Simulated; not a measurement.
# TiMo: what a guessed cell relaxes into, part 2 of 3

Where does this trial cell of TiMo go when cell and atoms are let free?

DFT PBE, scalar-relativistic, plane waves, PAW.

## (3) Rough relaxation on the coarse mesh

The input, input.yaml:

```yaml
crystal:
  lattice:
    - [0.0, 2.35817913, 2.35817913]
    - [2.35817913, 0.0, 2.35817913]
    - [2.35817913, 2.35817913, 0.0]
  atoms:
    - { symbol: Ti, position: [0.0, 0.0, 0.0] }
    - { symbol: Mo, position: [0.5, 0.5, 0.5] }
basis:
  ecutwfc: 420
kpoints:
  mp_grid: { grid: [6, 6, 6] }
hamiltonian:
  xc: pbe
scf:
  occupations: { method: gaussian, width: 0.1 }
  lower_state_search: "off"
output:
  forces: true
  stress: true
  eigenvalues: true
relax:
  adjacent_minimum: "off"
  f_tol: 0.04
  max_steps: 70
  cell: { stress_tol: 0.4 }
```

Command:

```
$ dft run input.yaml --threads 1 --pin off --max-ram 2048MiB --backend cpu --events-out ev --progress --plain --runs-dir out
```

The program printed:

```text
Warning: RAYON_NUM_THREADS=1 ignored (pool sized by the plan → 1); use --threads N
Engine: dft, aarch64-unknown-linux-gnu
Pseudopotentials: kind: paw
Pseudopotential: Ti, paw, valence charge 12, recommended cutoff 420 eV (normal), Ti.paw
Pseudopotential: Mo, paw, valence charge 14, recommended cutoff 420 eV (normal), Mo.paw
Functional definition: PBE
  parameter kappa = 0.804
  parameter beta = 0.06672455060314922
  exchange = pbe_x(kappa = kappa, mu = beta*pi^2/3)
  correlation = pbe_c(beta = beta)
Crystal: 2 atoms, lattice volume = 26.228 Å³
Basis set: ecut = 420 eV, 531 PW (Γ), exchange–correlation on 48×48×48 points (8 copies of the dense FFT grid, shifted against one another)
Bands: 17, of which v1, the nominal top of the filled ones, is band 13 counted from 1 (12 counted from 0)
Symmetry: 48 space group operations
Space group: Fm-3m (ITA 225), of the structure as read, at distance tolerance 3.0e-5 Å
k-points: 16 of 216
Non-local potential: Ti, projectors of the file, l = 0: 3, l = 1: 2, l = 2: 3, l = 3: 1
Non-local potential: Mo, projectors of the file, l = 0: 3, l = 1: 2, l = 2: 2, l = 3: 1
PAW form: soft (Blöchl's): semilocal exchange-correlation on the pseudo side does not see the compensation charge
PAW one-centre angular grid: Ti, 590 points (default); XC on 64 Gauss nodes
PAW one-centre angular grid: Mo, 590 points (default); XC on 64 Gauss nodes
Initial density: superposition of atomic densities (neutral atoms: chi_scale 0, normalization atom), corrected by the library's trained network
Initial wavefunctions: pseudopotential atomic-orbital guess
Functional: x = pbe(κ = 0.804, μ = 0.2195149727645171), c = pbe(β = 0.06672455060314922)
SCF iter   1: F=—  HF=-7452.608828 eV  |F-HF|=—  |Δ(HF+E_count)|=         —  Δρ=1.26e-2  dr2=2.09e-2  ethr=1.77e-3  ⟨swp⟩=4.6  Hψ=1155  notcnv=0
preconditioner: auto → none  [insulator: Δε(μ)=0.118 eV  Ē_g=4.884 eV  σ=0.100 eV  W_gap=0.58  n_scr=14 (ndim 8)  ℏωp=22.9 eV  f_vac=0.000  D(μ)=2.37/eV (n_scr^D=26)  ε∞_Penn≈23.0]
SCF iter   2: F=—  HF=-7452.605276 eV  |F-HF|=—  |Δ(HF+E_count)|=   3.55e-3  Δρ=5.78e-3  dr2=2.85e-3  ethr=8.02e-5  ⟨swp⟩=2.1  Hψ=449  notcnv=0  defer=2
SCF iter   3: F=—  HF=-7452.605167 eV  |F-HF|=—  |Δ(HF+E_count)|=   1.09e-4  Δρ=1.11e-3  dr2=1.32e-4  ethr=1.10e-5  ⟨swp⟩=1.0  Hψ=269  notcnv=0  defer=2
SCF iter   4: F=—  HF=-7452.605162 eV  |F-HF|=—  |Δ(HF+E_count)|=   4.54e-6  Δρ=1.41e-4  dr2=1.93e-6  ethr=5.06e-7  ⟨swp⟩=2.1  Hψ=350  notcnv=0  defer=2
SCF iter   5: F=—  HF=-7452.605160 eV  |F-HF|=—  |Δ(HF+E_count)|=   2.26e-6  Δρ=6.80e-6  dr2=1.43e-8  ethr=7.43e-9  ⟨swp⟩=2.0  Hψ=321  notcnv=0  defer=2
SCF iter   6: F=-7452.605160 eV  HF=-7452.605160 eV  |F-HF|=3.18e-11  |Δ(HF+E_count)|=  1.89e-10  Δρ=1.20e-6  dr2=1.70e-10  ethr=5.51e-11  ⟨swp⟩=2.6  Hψ=882  notcnv=0
SCF 1 converged in 6 iterations: F = -7452.605160 eV  dr2 = 1.70e-10
relax step   1: F+E_penalty+E_count = -7452.60516001 eV  Δ(F+E_penalty+E_count) = +0.000e0 eV  max|allowed force component| = 4.207e-29 eV/Å  Δτ_max = 0.0000 Å  P = +67.185 GPa  Ω = 26.228 Å³  (6 SCF iters, dr2 threshold 1.00e-7 eV, accepted)
Crystal: 2 atoms, lattice volume = 30.254 Å³
Basis set: ecut = 420 eV, 609 PW (Γ), exchange–correlation on 48×48×48 points (8 copies of the dense FFT grid, shifted against one another)
Initial density: handed on by an earlier stage of this run
Initial wavefunctions: those handed on with the density
iter 1 solved again at ethr=1.09e-3 eV; its pass at ethr=3.10e-3 eV (dr2=2.83e-1 eV) is discarded
SCF iter   1: F=—  HF=-7453.749435 eV  |F-HF|=—  |Δ(HF+E_count)|=         —  Δρ=2.47e-2  dr2=2.83e-1  ethr=1.09e-3  ⟨swp⟩=1.1  Hψ=1775  notcnv=0
preconditioner: auto → none  [insulator: Δε(μ)=0.192 eV  Ē_g=4.336 eV  σ=0.100 eV  W_gap=0.79  n_scr=14 (ndim 8)  ℏωp=21.3 eV  f_vac=0.000  D(μ)=1.00/eV (n_scr^D=8)  ε∞_Penn≈25.2]
SCF iter   2: F=—  HF=-7453.718585 eV  |F-HF|=—  |Δ(HF+E_count)|=   3.09e-2  Δρ=7.89e-3  dr2=2.90e-2  ethr=1.09e-3  ⟨swp⟩=2.1  Hψ=372  notcnv=0
SCF iter   3: F=—  HF=-7453.716342 eV  |F-HF|=—  |Δ(HF+E_count)|=   2.24e-3  Δρ=6.84e-4  dr2=5.95e-5  ethr=1.12e-4  ⟨swp⟩=2.0  Hψ=404  notcnv=0
SCF iter   4: F=—  HF=-7453.716415 eV  |F-HF|=—  |Δ(HF+E_count)|=   7.27e-5  Δρ=2.58e-4  dr2=1.74e-5  ethr=2.29e-7  ⟨swp⟩=2.0  Hψ=467  notcnv=0
SCF iter   5: F=—  HF=-7453.716411 eV  |F-HF|=—  |Δ(HF+E_count)|=   3.50e-6  Δρ=5.46e-5  dr2=6.57e-7  ethr=6.70e-8  ⟨swp⟩=2.9  Hψ=498  notcnv=0
SCF iter   6: F=-7453.716411 eV  HF=-7453.716411 eV  |F-HF|=8.50e-8  |Δ(HF+E_count)|=   1.31e-7  Δρ=1.42e-5  dr2=9.21e-8  ethr=7.69e-10  ⟨swp⟩=5.2  Hψ=1163  notcnv=0
SCF 2 converged in 6 iterations: F = -7453.716411 eV  dr2 = 9.21e-8
relax step   2: F+E_penalty+E_count = -7453.71641140 eV  Δ(F+E_penalty+E_count) = -1.111e0 eV  max|allowed force component| = 2.127e-29 eV/Å  Δτ_max = 0.0000 Å  P = +25.243 GPa  Ω = 30.254 Å³  energy of the carried Pulay correction = -1.297e-3 eV  (6 SCF iters, dr2 threshold 2.00e-7 eV, accepted)
Crystal: 2 atoms, lattice volume = 33.323 Å³
Basis set: ecut = 420 eV, 645 PW (Γ), exchange–correlation on 48×48×48 points (8 copies of the dense FFT grid, shifted against one another)
iter 1 solved again at ethr=5.43e-4 eV; its pass at ethr=3.10e-3 eV (dr2=1.41e-1 eV) is discarded
SCF iter   1: F=—  HF=-7454.016864 eV  |F-HF|=—  |Δ(HF+E_count)|=         —  Δρ=1.61e-2  dr2=1.41e-1  ethr=5.43e-4  ⟨swp⟩=1.0  Hψ=1742  notcnv=0
preconditioner: auto → none  [insulator: Δε(μ)=0.183 eV  Ē_g=3.898 eV  σ=0.100 eV  W_gap=0.80  n_scr=14 (ndim 8)  ℏωp=20.3 eV  f_vac=0.000  D(μ)=1.59/eV (n_scr^D=14)  ε∞_Penn≈28.2]
SCF iter   2: F=—  HF=-7454.003607 eV  |F-HF|=—  |Δ(HF+E_count)|=   1.33e-2  Δρ=5.00e-3  dr2=1.32e-2  ethr=5.43e-4  ⟨swp⟩=2.1  Hψ=366  notcnv=0
SCF iter   3: F=—  HF=-7454.002634 eV  |F-HF|=—  |Δ(HF+E_count)|=   9.73e-4  Δρ=4.98e-4  dr2=3.65e-5  ethr=5.09e-5  ⟨swp⟩=2.0  Hψ=313  notcnv=0
SCF iter   4: F=—  HF=-7454.002666 eV  |F-HF|=—  |Δ(HF+E_count)|=   3.15e-5  Δρ=1.71e-4  dr2=8.15e-6  ethr=1.40e-7  ⟨swp⟩=2.0  Hψ=467  notcnv=0
SCF iter   5: F=—  HF=-7454.002665 eV  |F-HF|=—  |Δ(HF+E_count)|=   7.88e-7  Δρ=3.12e-5  dr2=2.09e-7  ethr=3.13e-8  ⟨swp⟩=3.0  Hψ=499  notcnv=0
SCF iter   6: F=-7454.002665 eV  HF=-7454.002665 eV  |F-HF|=4.19e-8  |Δ(HF+E_count)|=   4.90e-8  Δρ=9.56e-6  dr2=4.53e-8  ethr=7.69e-10  ⟨swp⟩=5.1  Hψ=1242  notcnv=0
SCF 3 converged in 6 iterations: F = -7454.002665 eV  dr2 = 4.53e-8
relax step   3: F+E_penalty+E_count = -7454.00266483 eV  Δ(F+E_penalty+E_count) = -2.863e-1 eV  max|allowed force component| = 8.125e-29 eV/Å  Δτ_max = 0.0000 Å  P = +6.138 GPa  Ω = 33.323 Å³  energy of the carried Pulay correction = -2.169e-3 eV  (6 SCF iters, dr2 threshold 2.00e-7 eV, accepted)
Crystal: 2 atoms, lattice volume = 34.445 Å³
iter 1 solved again at ethr=7.32e-5 eV; its pass at ethr=3.10e-3 eV (dr2=1.90e-2 eV) is discarded
SCF iter   1: F=—  HF=-7454.028683 eV  |F-HF|=—  |Δ(HF+E_count)|=         —  Δρ=5.67e-3  dr2=1.87e-2  ethr=7.32e-5  ⟨swp⟩=1.0  Hψ=1697  notcnv=0
preconditioner: auto → none  [insulator: Δε(μ)=0.116 eV  Ē_g=3.734 eV  σ=0.100 eV  W_gap=0.59  n_scr=14 (ndim 8)  ℏωp=20.0 eV  f_vac=0.000  D(μ)=2.68/eV (n_scr^D=26)  ε∞_Penn≈29.7]
SCF iter   2: F=—  HF=-7454.027111 eV  |F-HF|=—  |Δ(HF+E_count)|=   1.57e-3  Δρ=2.03e-3  dr2=2.40e-3  ethr=7.20e-5  ⟨swp⟩=1.2  Hψ=276  notcnv=0
SCF iter   3: F=—  HF=-7454.026909 eV  |F-HF|=—  |Δ(HF+E_count)|=   2.03e-4  Δρ=1.59e-4  dr2=7.13e-6  ethr=9.24e-6  ⟨swp⟩=1.9  Hψ=313  notcnv=0
SCF iter   4: F=—  HF=-7454.026918 eV  |F-HF|=—  |Δ(HF+E_count)|=   9.44e-6  Δρ=4.36e-5  dr2=3.89e-7  ethr=2.74e-8  ⟨swp⟩=2.1  Hψ=373  notcnv=0
iter 5 did not close the SCF: its close was put off for the readings that it lacked (scf_convergence_deferred on its scf_iter line)
SCF iter   5: F=-7454.026918 eV  HF=-7454.026918 eV  |F-HF|=2.68e-9  |Δ(HF+E_count)|=   2.78e-8  Δρ=7.41e-6  dr2=4.27e-9  ethr=1.50e-9  ⟨swp⟩=2.2  Hψ=455  notcnv=0
SCF iter   6: F=-7454.026918 eV  HF=-7454.026918 eV  |F-HF|=5.29e-10  |Δ(HF+E_count)|=   3.45e-9  Δρ=1.15e-6  dr2=6.13e-10  ethr=1.64e-11  ⟨swp⟩=1.8  Hψ=851  notcnv=0
SCF 4 converged in 6 iterations: F = -7454.026918 eV  dr2 = 6.13e-10
relax step   4: F+E_penalty+E_count = -7454.02691820 eV  Δ(F+E_penalty+E_count) = -2.425e-2 eV  max|allowed force component| = 7.100e-30 eV/Å  Δτ_max = 0.0000 Å  P = +1.010 GPa  Ω = 34.445 Å³  energy of the carried Pulay correction = -2.467e-3 eV  (6 SCF iters, dr2 threshold 2.00e-7 eV, accepted)
Crystal: 2 atoms, lattice volume = 34.690 Å³
iter 1 solved again at ethr=3.74e-6 eV; its pass at ethr=3.10e-3 eV (dr2=9.74e-4 eV) is discarded
SCF iter   1: F=—  HF=-7454.027709 eV  |F-HF|=—  |Δ(HF+E_count)|=         —  Δρ=1.26e-3  dr2=9.27e-4  ethr=3.74e-6  ⟨swp⟩=2.2  Hψ=1631  notcnv=0
preconditioner: auto → none  [insulator: Δε(μ)=0.098 eV  Ē_g=3.693 eV  σ=0.100 eV  W_gap=0.51  n_scr=14 (ndim 8)  ℏωp=19.9 eV  f_vac=0.000  D(μ)=3.05/eV (n_scr^D=26)  ε∞_Penn≈30.1]
SCF iter   2: F=—  HF=-7454.027637 eV  |F-HF|=—  |Δ(HF+E_count)|=   7.21e-5  Δρ=4.93e-4  dr2=1.45e-4  ethr=3.57e-6  ⟨swp⟩=1.1  Hψ=273  notcnv=0
SCF iter   3: F=—  HF=-7454.027618 eV  |F-HF|=—  |Δ(HF+E_count)|=   1.83e-5  Δρ=3.78e-5  dr2=2.37e-7  ethr=5.59e-7  ⟨swp⟩=1.9  Hψ=312  notcnv=0
iter 4 did not close the SCF: its close was put off for the readings that it lacked (scf_convergence_deferred on its scf_iter line)
SCF iter   4: F=-7454.027618 eV  HF=-7454.027619 eV  |F-HF|=3.40e-8  |Δ(HF+E_count)|=   2.02e-7  Δρ=1.01e-5  dr2=4.47e-8  ethr=9.13e-10  ⟨swp⟩=2.2  Hψ=448  notcnv=0
iter 5 did not close the SCF: its close was put off for the readings that it lacked (scf_convergence_deferred on its scf_iter line)
SCF iter   5: F=-7454.027619 eV  HF=-7454.027619 eV  |F-HF|=6.11e-9  |Δ(HF+E_count)|=   2.00e-9  Δρ=3.53e-6  dr2=6.98e-9  ethr=1.72e-10  ⟨swp⟩=2.2  Hψ=333  notcnv=0
SCF iter   6: F=-7454.027619 eV  HF=-7454.027619 eV  |F-HF|=4.00e-11  |Δ(HF+E_count)|=  4.87e-10  Δρ=3.44e-7  dr2=4.98e-11  ethr=2.69e-11  ⟨swp⟩=1.9  Hψ=733  notcnv=0
SCF 5 converged in 6 iterations: F = -7454.027619 eV  dr2 = 4.98e-11
relax step   5: F+E_penalty+E_count = -7454.02761852 eV  Δ(F+E_penalty+E_count) = -7.003e-4 eV  max|allowed force component| = 6.442e-30 eV/Å  Δτ_max = 0.0000 Å  P = -0.004 GPa  Ω = 34.690 Å³  energy of the carried Pulay correction = -2.530e-3 eV  (6 SCF iters, dr2 threshold 2.00e-7 eV, accepted)
Basis set: ecut = 420 eV, 645 PW (Γ), exchange–correlation on 50×50×50 points (8 copies of the dense FFT grid, shifted against one another)
Initial wavefunctions: pseudopotential atomic-orbital guess (no wavefunctions were taken with the density)
iter 1 solved again at ethr=7.53e-8 eV; its pass at ethr=3.10e-3 eV (dr2=1.96e-5 eV) is discarded
SCF iter   1: F=—  HF=-7454.038178 eV  |F-HF|=—  |Δ(HF+E_count)|=         —  Δρ=9.06e-4  dr2=2.02e-5  ethr=7.53e-8  ⟨swp⟩=2.9  Hψ=1869  notcnv=0
preconditioner: auto → none  [insulator: Δε(μ)=0.096 eV  Ē_g=3.689 eV  σ=0.100 eV  W_gap=0.50  n_scr=14 (ndim 8)  ℏωp=19.9 eV  f_vac=0.000  D(μ)=3.10/eV (n_scr^D=26)  ε∞_Penn≈30.2]
SCF iter   2: F=—  HF=-7454.038497 eV  |F-HF|=—  |Δ(HF+E_count)|=   3.19e-4  Δρ=4.41e-4  dr2=5.24e-6  ethr=7.53e-8  ⟨swp⟩=2.0  Hψ=468  notcnv=0
SCF iter   3: F=—  HF=-7454.038624 eV  |F-HF|=—  |Δ(HF+E_count)|=   1.27e-4  Δρ=6.73e-5  dr2=7.09e-7  ethr=2.01e-8  ⟨swp⟩=2.0  Hψ=466  notcnv=0
SCF iter   4: F=—  HF=-7454.038618 eV  |F-HF|=—  |Δ(HF+E_count)|=   6.29e-6  Δρ=1.20e-5  dr2=3.36e-8  ethr=2.73e-9  ⟨swp⟩=2.0  Hψ=463  notcnv=0
SCF iter   5: F=—  HF=-7454.038618 eV  |F-HF|=—  |Δ(HF+E_count)|=   3.44e-8  Δρ=2.45e-6  dr2=1.64e-9  ethr=1.29e-10  ⟨swp⟩=2.2  Hψ=371  notcnv=0
SCF iter   6: F=-7454.038618 eV  HF=-7454.038618 eV  |F-HF|=0.00e0  |Δ(HF+E_count)|=   1.15e-9  Δρ=2.29e-7  dr2=1.13e-11  ethr=4.92e-12  ⟨swp⟩=3.9  Hψ=781  notcnv=0
SCF 6 converged in 6 iterations: F = -7454.038618 eV  dr2 = 1.13e-11
relax step   6: F+E_penalty+E_count = -7454.03861771 eV  Δ(F+E_penalty+E_count) = -1.100e-2 eV  max|allowed force component| = 1.512e-29 eV/Å  Δτ_max = 0.0000 Å  P = +0.724 GPa  Ω = 34.690 Å³  stress off target by 7.24e-1 GPa  SCF on the basis re-selected at this cell (its energy is not comparable with the rows above)  (6 SCF iters)
basis re-selected at this cell: Δ(F+E_penalty+E_count) = -1.100e-2 eV, ΔP = +0.728 GPa vs the last step (what re-selecting the basis moved, of the pressure what is left beyond the Pulay correction that the steps carried, after the strain that the cell walked since its last selection, with what the two solves' SCF thresholds leave and, on support functions, any second-order correction that the steps lacked; it is no measure of the basis error at this ecutwfc). The dense FFT grid was sized anew with the basis: this SCF ran on 25×25×25 points, the steps before it on 24×24×24, so part of this shift can come from that change (see relax.cell in the input reference). This SCF's stress stands 7.24e-1 GPa from its target on what of the cell is left free (relax.cell.stress_tol is 4.00e-1 GPa) and its largest allowed force component is 1.51e-29 eV/Å (relax.f_tol is 4.00e-2 eV/Å): not within both, so this SCF does not close the relaxation
Crystal: 2 atoms, lattice volume = 34.866 Å³
Basis set: ecut = 420 eV, 701 PW (Γ), exchange–correlation on 50×50×50 points (8 copies of the dense FFT grid, shifted against one another)
iter 1 solved again at ethr=1.96e-6 eV; its pass at ethr=3.10e-3 eV (dr2=5.09e-4 eV) is discarded
SCF iter   1: F=—  HF=-7454.039052 eV  |F-HF|=—  |Δ(HF+E_count)|=         —  Δρ=8.99e-4  dr2=4.84e-4  ethr=1.96e-6  ⟨swp⟩=2.0  Hψ=1456  notcnv=0
preconditioner: auto → Kerker (q_TF=auto, 2.598 Å⁻¹)  [metal: Δε(μ)=0.087 eV  Ē_g=3.673 eV  σ=0.100 eV  W_gap=0.46  n_scr=14 (ndim 8)  ℏωp=19.9 eV  f_vac=0.000  D(μ)=3.17/eV (n_scr^D=50)]
SCF iter   2: F=—  HF=-7454.039020 eV  |F-HF|=—  |Δ(HF+E_count)|=   3.23e-5  Δρ=4.27e-4  dr2=1.15e-4  ethr=1.86e-6  ⟨swp⟩=1.0  Hψ=272  notcnv=0
SCF iter   3: F=—  HF=-7454.039014 eV  |F-HF|=—  |Δ(HF+E_count)|=   5.87e-6  Δρ=4.14e-5  dr2=6.51e-7  ethr=4.42e-7  ⟨swp⟩=1.9  Hψ=308  notcnv=0
iter 4 did not close the SCF: its close was put off for the readings that it lacked (scf_convergence_deferred on its scf_iter line)
SCF iter   4: F=-7454.039014 eV  HF=-7454.039014 eV  |F-HF|=1.99e-9  |Δ(HF+E_count)|=   1.85e-8  Δρ=8.65e-6  dr2=1.52e-8  ethr=2.50e-9  ⟨swp⟩=2.2  Hψ=371  notcnv=0
iter 5 did not close the SCF: its close was put off for the readings that it lacked (scf_convergence_deferred on its scf_iter line)
SCF iter   5: F=-7454.039014 eV  HF=-7454.039014 eV  |F-HF|=6.99e-10  |Δ(HF+E_count)|=   1.89e-9  Δρ=2.18e-6  dr2=1.79e-9  ethr=5.86e-11  ⟨swp⟩=2.0  Hψ=399  notcnv=0
SCF iter   6: F=-7454.039014 eV  HF=-7454.039014 eV  |F-HF|=1.73e-11  |Δ(HF+E_count)|=  2.21e-10  Δρ=3.76e-7  dr2=5.27e-11  ethr=6.88e-12  ⟨swp⟩=1.1  Hψ=623  notcnv=0
SCF 7 converged in 6 iterations: F = -7454.039014 eV  dr2 = 5.27e-11
relax step   7: F+E_penalty+E_count = -7454.03901395 eV  Δ(F+E_penalty+E_count) = -3.962e-4 eV  max|allowed force component| = 4.293e-29 eV/Å  Δτ_max = 0.0000 Å  P = +0.067 GPa  Ω = 34.866 Å³  energy of the carried Pulay correction = -3.665e-5 eV  (6 SCF iters, dr2 threshold 2.00e-7 eV, accepted)
iter 1 solved again at ethr=1.34e-8 eV; its pass at ethr=3.10e-3 eV (dr2=3.50e-6 eV) is discarded
SCF iter   1: F=—  HF=-7454.039042 eV  |F-HF|=—  |Δ(HF+E_count)|=         —  Δρ=4.42e-5  dr2=1.81e-8  ethr=1.34e-8  ⟨swp⟩=3.2  Hψ=1977  notcnv=0
preconditioner: auto → Kerker (q_TF=auto, 2.598 Å⁻¹)  [metal: Δε(μ)=0.086 eV  Ē_g=3.671 eV  σ=0.100 eV  W_gap=0.46  n_scr=14 (ndim 8)  ℏωp=19.9 eV  f_vac=0.000  D(μ)=3.21/eV (n_scr^D=50)]
SCF iter   2: F=—  HF=-7454.039051 eV  |F-HF|=—  |Δ(HF+E_count)|=   9.51e-6  Δρ=2.25e-5  dr2=4.63e-9  ethr=6.95e-11  ⟨swp⟩=1.9  Hψ=358  notcnv=0
iter 3 did not close the SCF: its close was put off for the readings that it lacked (scf_convergence_deferred on its scf_iter line)
SCF iter   3: F=-7454.039052 eV  HF=-7454.039052 eV  |F-HF|=1.48e-10  |Δ(HF+E_count)|=   4.72e-7  Δρ=5.04e-7  dr2=1.97e-11  ethr=1.78e-11  ⟨swp⟩=1.1  Hψ=285  notcnv=0
iter 4 did not close the SCF: its close was put off for the readings that it lacked (scf_convergence_deferred on its scf_iter line)
SCF iter   4: F=-7454.039052 eV  HF=-7454.039052 eV  |F-HF|=1.82e-12  |Δ(HF+E_count)|=  1.60e-10  Δρ=1.09e-7  dr2=3.53e-12  ethr=1.00e-12  ⟨swp⟩=1.0  Hψ=272  notcnv=0
iter 5 did not close the SCF: its close was put off for the readings that it lacked (scf_convergence_deferred on its scf_iter line)
SCF iter   5: F=-7454.039052 eV  HF=-7454.039052 eV  |F-HF|=9.09e-13  |Δ(HF+E_count)|=    0.00e0  Δρ=2.10e-8  dr2=1.70e-13  ethr=1.00e-12  ⟨swp⟩=1.0  Hψ=272  notcnv=0
iter 6 did not close the SCF: its close was put off for the readings that it lacked (scf_convergence_deferred on its scf_iter line)
SCF iter   6: F=-7454.039052 eV  HF=-7454.039052 eV  |F-HF|=9.09e-13  |Δ(HF+E_count)|=    0.00e0  Δρ=6.07e-9  dr2=1.42e-14  ethr=1.00e-12  ⟨swp⟩=1.0  Hψ=272  notcnv=0
SCF iter   7: F=-7454.039052 eV  HF=-7454.039052 eV  |F-HF|=0.00e0  |Δ(HF+E_count)|=    0.00e0  Δρ=1.24e-9  dr2=4.35e-16  ethr=1.00e-12  ⟨swp⟩=1.0  Hψ=608  notcnv=0
SCF 8 converged in 7 iterations: F = -7454.039052 eV  dr2 = 4.35e-16
relax step   8: F+E_penalty+E_count = -7454.03905167 eV  Δ(F+E_penalty+E_count) = -3.773e-5 eV  max|allowed force component| = 4.694e-29 eV/Å  Δτ_max = 0.0000 Å  P = +0.063 GPa  Ω = 34.866 Å³  stress off target by 6.31e-2 GPa  SCF on the basis re-selected at this cell (its energy is not comparable with the rows above)  (7 SCF iters)
basis re-selected at this cell: Δ(F+E_penalty+E_count) = -3.773e-5 eV, ΔP = -0.004 GPa vs the last step (what re-selecting the basis moved, of the pressure what is left beyond the Pulay correction that the steps carried, after the strain that the cell walked since its last selection, with what the two solves' SCF thresholds leave and, on support functions, any second-order correction that the steps lacked; it is no measure of the basis error at this ecutwfc). This SCF's stress stands 6.31e-2 GPa from its target on what of the cell is left free (relax.cell.stress_tol is 4.00e-1 GPa) and its largest allowed force component is 4.69e-29 eV/Å (relax.f_tol is 4.00e-2 eV/Å): within both
SCF converged after 7 iterations
Free energy (F): -7454.039052 eV
Harris-Foulkes:  -7454.039052 eV  (|F-HF|=0.00e0)
Internal energy: -7454.022989 eV  (E = F + TS)
E sigma→0 (E₀):  -7454.031020 eV
Entropy (-TS):   -0.016063 eV (-8.031 meV/atom)
Fermi energy:    15.685293 eV
--- Per-component energies (eV) ---
  E_band       = -250.343294
  E_kinetic    = 716.865818
  E_local      = -1789.904913  (includes V_loc(G=0)·N_el)
  E_nonlocal   = 154.893172
  E_hartree    = 667.818925
  E_xc         = -280.426215
  E_vxc        = -350.260923  (∫ρ·V_xc dr)
  E_paw        = -4250.678184  (= ΣΔE_a)
  E_vpaw       = -317.574470  (= ΣTr[D̂ρ^β])
  E_aug_tail   = 0.000170  (compensation charges beyond the density's cutoff)
  E_ewald      = -2672.591763
  E_smearing   = -0.016063  (= −TS)
  E_closure    = -0.000000  (closes the sum)
  Σ components = -7454.039052   (vs F -7454.039052, Δ=0.00e0)
--- Forces (eV/Å), atoms counted from 1 ---
  atom   1  Ti    -0.00000000    -0.00000000     0.00000000
  atom   2  Mo     0.00000000     0.00000000     0.00000000
  max |Σ_I F_I| component: 8.70e-29 eV/Å
--- Stress (GPa, compression-positive) ---
        0.063147      -0.000000      -0.000000
       -0.000000       0.063147      -0.000000
       -0.000000      -0.000000       0.063147
  P = ⅓ Tr σ = 0.0631 GPa (0.631 kbar)
--- Band table (eV; the first three rows and the last of 16) ---
  k-point 0: bands = ["-44.7141", "-40.8247", "-18.9139", "-18.9139", "-18.9139", "-17.0148", "-17.0148", "-17.0148", "9.6351", "12.9825", "12.9825", "13.1928", "13.1928", "13.1928", "19.7287", "19.7287", "19.7287"]
  k-point 1: bands = ["-44.7089", "-40.8285", "-18.9107", "-18.8955", "-18.8955", "-17.0599", "-17.0486", "-17.0486", "10.2283", "13.1333", "13.3171", "13.3171", "13.5818", "13.5818", "19.2455", "19.3535", "19.3535"]
  k-point 2: bands = ["-44.6985", "-40.8360", "-18.9039", "-18.8567", "-18.8567", "-17.1498", "-17.1182", "-17.1182", "11.6787", "13.2027", "14.1744", "14.1744", "14.7203", "14.7203", "18.2821", "18.2821", "18.3654"]
  k-point 15: bands = ["-44.6904", "-40.8357", "-19.1186", "-19.0510", "-18.8972", "-17.1105", "-16.9522", "-16.9246", "12.2509", "13.3957", "13.9925", "14.4185", "14.8891", "17.0178", "17.8421", "17.9900", "18.2467"]
--- Relaxed structure (6 steps of the walk, 6 accepted, 2 SCFs on fresh bases) ---
  F+E_penalty+E_count = -7454.03905167 eV   max|allowed force component| = 4.694e-29 eV/Å   (the final SCF, on the basis selected at the relaxed cell)
  cell:  # Å, volume = 34.8660 Å³
    - [-1.9656971435624438e-33, 2.592929290299024, 2.5929292902990246]
    - [2.5929292902990246, -7.1459792042115924e-34, 2.5929292902990246]
    - [2.5929292902990246, 2.592929290299024, 1.062365165061726e-34]
  atoms:
    - { symbol: Ti, position: [3.402925587652005e-36, -1.1059508159744542e-35, -1.6163896541167806e-35] }
    - { symbol: Mo, position: [0.5, 0.5000000000000002, 0.4999999999999999] }
```

Wall time 6.8 s (1 thread of Arm Neoverse V1, shared host); peak memory 0.29 GiB.

Relaxation path:

```csv
step,E - E(step 1) (eV/cell),largest force component (eV/Å),pressure (GPa),volume (Å³)
1,0.0000,0.0000,67.18,26.23
2,-1.1113,0.0000,25.24,30.25
3,-1.3975,0.0000,6.14,33.32
4,-1.4218,0.0000,1.01,34.45
5,-1.4225,0.0000,0.00,34.69
6,-1.4335,0.0000,0.72,34.69
7,-1.4339,0.0000,0.07,34.87
8,-1.4339,0.0000,0.06,34.87
```

Step 1 is the start. Steps 6, 8 each repeat the geometry before them on a plane-wave basis chosen anew, so the energy can jump there without any move.

Lengths and angles in the start's conventional setting:

|  | before | after | change |
| --- | --- | --- | --- |
| a (Å) | 4.716 | 5.186 | +10.0 % |
| b (Å) | 4.716 | 5.186 | +10.0 % |
| c (Å) | 4.716 | 5.186 | +10.0 % |
| volume (Å³/atom) | 13.11 | 17.43 | +32.9 % |
| shortest distance (Å) | 2.358 | 2.593 | +10.0 % |
| space group (0.01 Å) | Fm-3m | Fm-3m | same |

Forces and stress were held to the start's 48 operations: a distortion of lower symmetry was not tested.

[end of part 2 of 3]
